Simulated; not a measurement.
# ZnCuF2: from a guess to a relaxed structure, part 4 of 4

Where does this trial cell of ZnCuF2 go when cell and atoms are let free?

DFT PBE, scalar-relativistic, plane waves, PAW. Earlier steps stand in the parts before.

## Step 5: The same system, input altered

input.yaml

```yaml
crystal:
  lattice:
    - [2.8626929602, 0.0, 0.0]
    - [-1.4313464801, 2.4791648267, 0.0]
    - [0.0, 0.0, 9.0728557544]
  atoms:
    - { symbol: Zn, position: [0.3333333333, 0.6666666667, 0.5] }
    - { symbol: Cu, position: [0.0, 0.0, 0.0] }
    - { symbol: F, position: [0.0, 0.0, 0.6358151296] }
    - { symbol: F, position: [0.0, 0.0, 0.3641848704] }
basis:
  ecutwfc: 420
  ecutrho_ratio: 2
kpoints:
  mp_grid: { grid: [18, 18, 6] }
hamiltonian:
  xc: pbe
scf:
  occupations: { method: gaussian, width: 0.1 }
  max_iter: 75
output:
  forces: true
  eigenvalues: true
  stress: true
```

Started as:

```bash
dft run input.yaml --threads 1 --pin off --max-ram 2560MiB --backend cpu --events-out ev --progress --plain --runs-dir out
```

Output (excerpt; [...] marks lines left out):

```text
Warning: basis.ecutrho_ratio = 2 (ecutrho = 840 eV) is below the records' recommended 1680 eV
settings of this run that can trade accuracy for cost: basis.ecutrho_ratio < 4. Do not mix this run's numbers with those of runs without the same settings; the input reference describes each key
Warning: RAYON_NUM_THREADS=1 ignored (pool sized by the plan → 1); use --threads N
[...]
Pseudopotentials: kind: paw
Pseudopotential: Zn, paw, valence charge 12, recommended cutoff 420 eV (normal), Zn.paw
[...]
  atom   3  F      0.00000000     0.00000000     0.00998653
  atom   4  F     -0.00000000     0.00000000    -0.00998653
[...]
--- Stress (GPa, compression-positive) ---
        0.957643      -0.000000       0.000000
        0.000000       0.957643       0.000000
        0.000000       0.000000       1.019261
  P = ⅓ Tr σ = 0.9782 GPa (9.782 kbar)
--- Band table (eV; the first three rows and the last of 148) ---
[... band rows left out ...]
[...]
settings of this run that can trade accuracy for cost: basis.ecutrho_ratio < 4. Do not mix this run's numbers with those of runs without the same settings; the input reference describes each key
```

It took 41 s on 1 thread of Intel Xeon at 2.50GHz (Skylake/Cascade Lake), shared host; peak memory 0.47 GiB.

## Step 6: Can this result be trusted?

This run ends as converged, with warnings (cutoff below recommended). Its log warns: «basis.ecutrho_ratio = 2 (ecutrho = 840 eV) is below the records' recommended 1680 eV»

In the input, basis.ecutrho_ratio is 2. The density grid can't hold the products of the orbitals.

To undo it: delete basis.ecutrho_ratio (the default then holds).

```csv
run,ending,energy change,pressure (GPa),gap (eV),force (eV/Å),cycles,time
step 4,converged,0,0.0,0.00,0.00,-,6.4 min
altered,converged,-10.9 meV/atom,1.0,0.00,0.01,9,41 s
```

Changing the numerical grids moves the energy by -10.9 meV/atom, and the pressure goes from 0.0 to 1.0 GPa. The log warns that the cutoff is under what these potentials recommend, so the shift holds truncation error.

## Step 7: Results

The summary covers parts 1 to 4. Changes of volume or cell count from the first structure of part 1.

| quantity | value |
| --- | --- |
| symmetry at the end (tolerance 0.05 Å) | space group P-6m2 (No. 187) |
| conventional cell | a = 2.863 Å, b = 2.863 Å, c = 9.073 Å, α = 90.00°, β = 90.00°, γ = 120.00° |
| volume | 16.10 Å³/atom |
| energy over the elements (uncorrected; H, N, O, F and Cl as molecules) | -1.17 eV/atom |
| gap on the mesh | none (metal) |

What this shows: The space group P-6m2 (No. 187) is kept, and the volume per atom grows by 56.3 % from the first guess. It lies below the elements, which doesn't yet make it stable: competing phases were not computed in this session. No finished test with a distortion of lower symmetry is shown, so the end may be a saddle point. A spin-polarised run here lost its starting moments, which speaks against magnetism, though one start doesn't rule it out. Layers here are held mostly by dispersion, which this level lacks, so their spacing and the stiffness across them are unreliable there. Other magnetic orders were not searched.
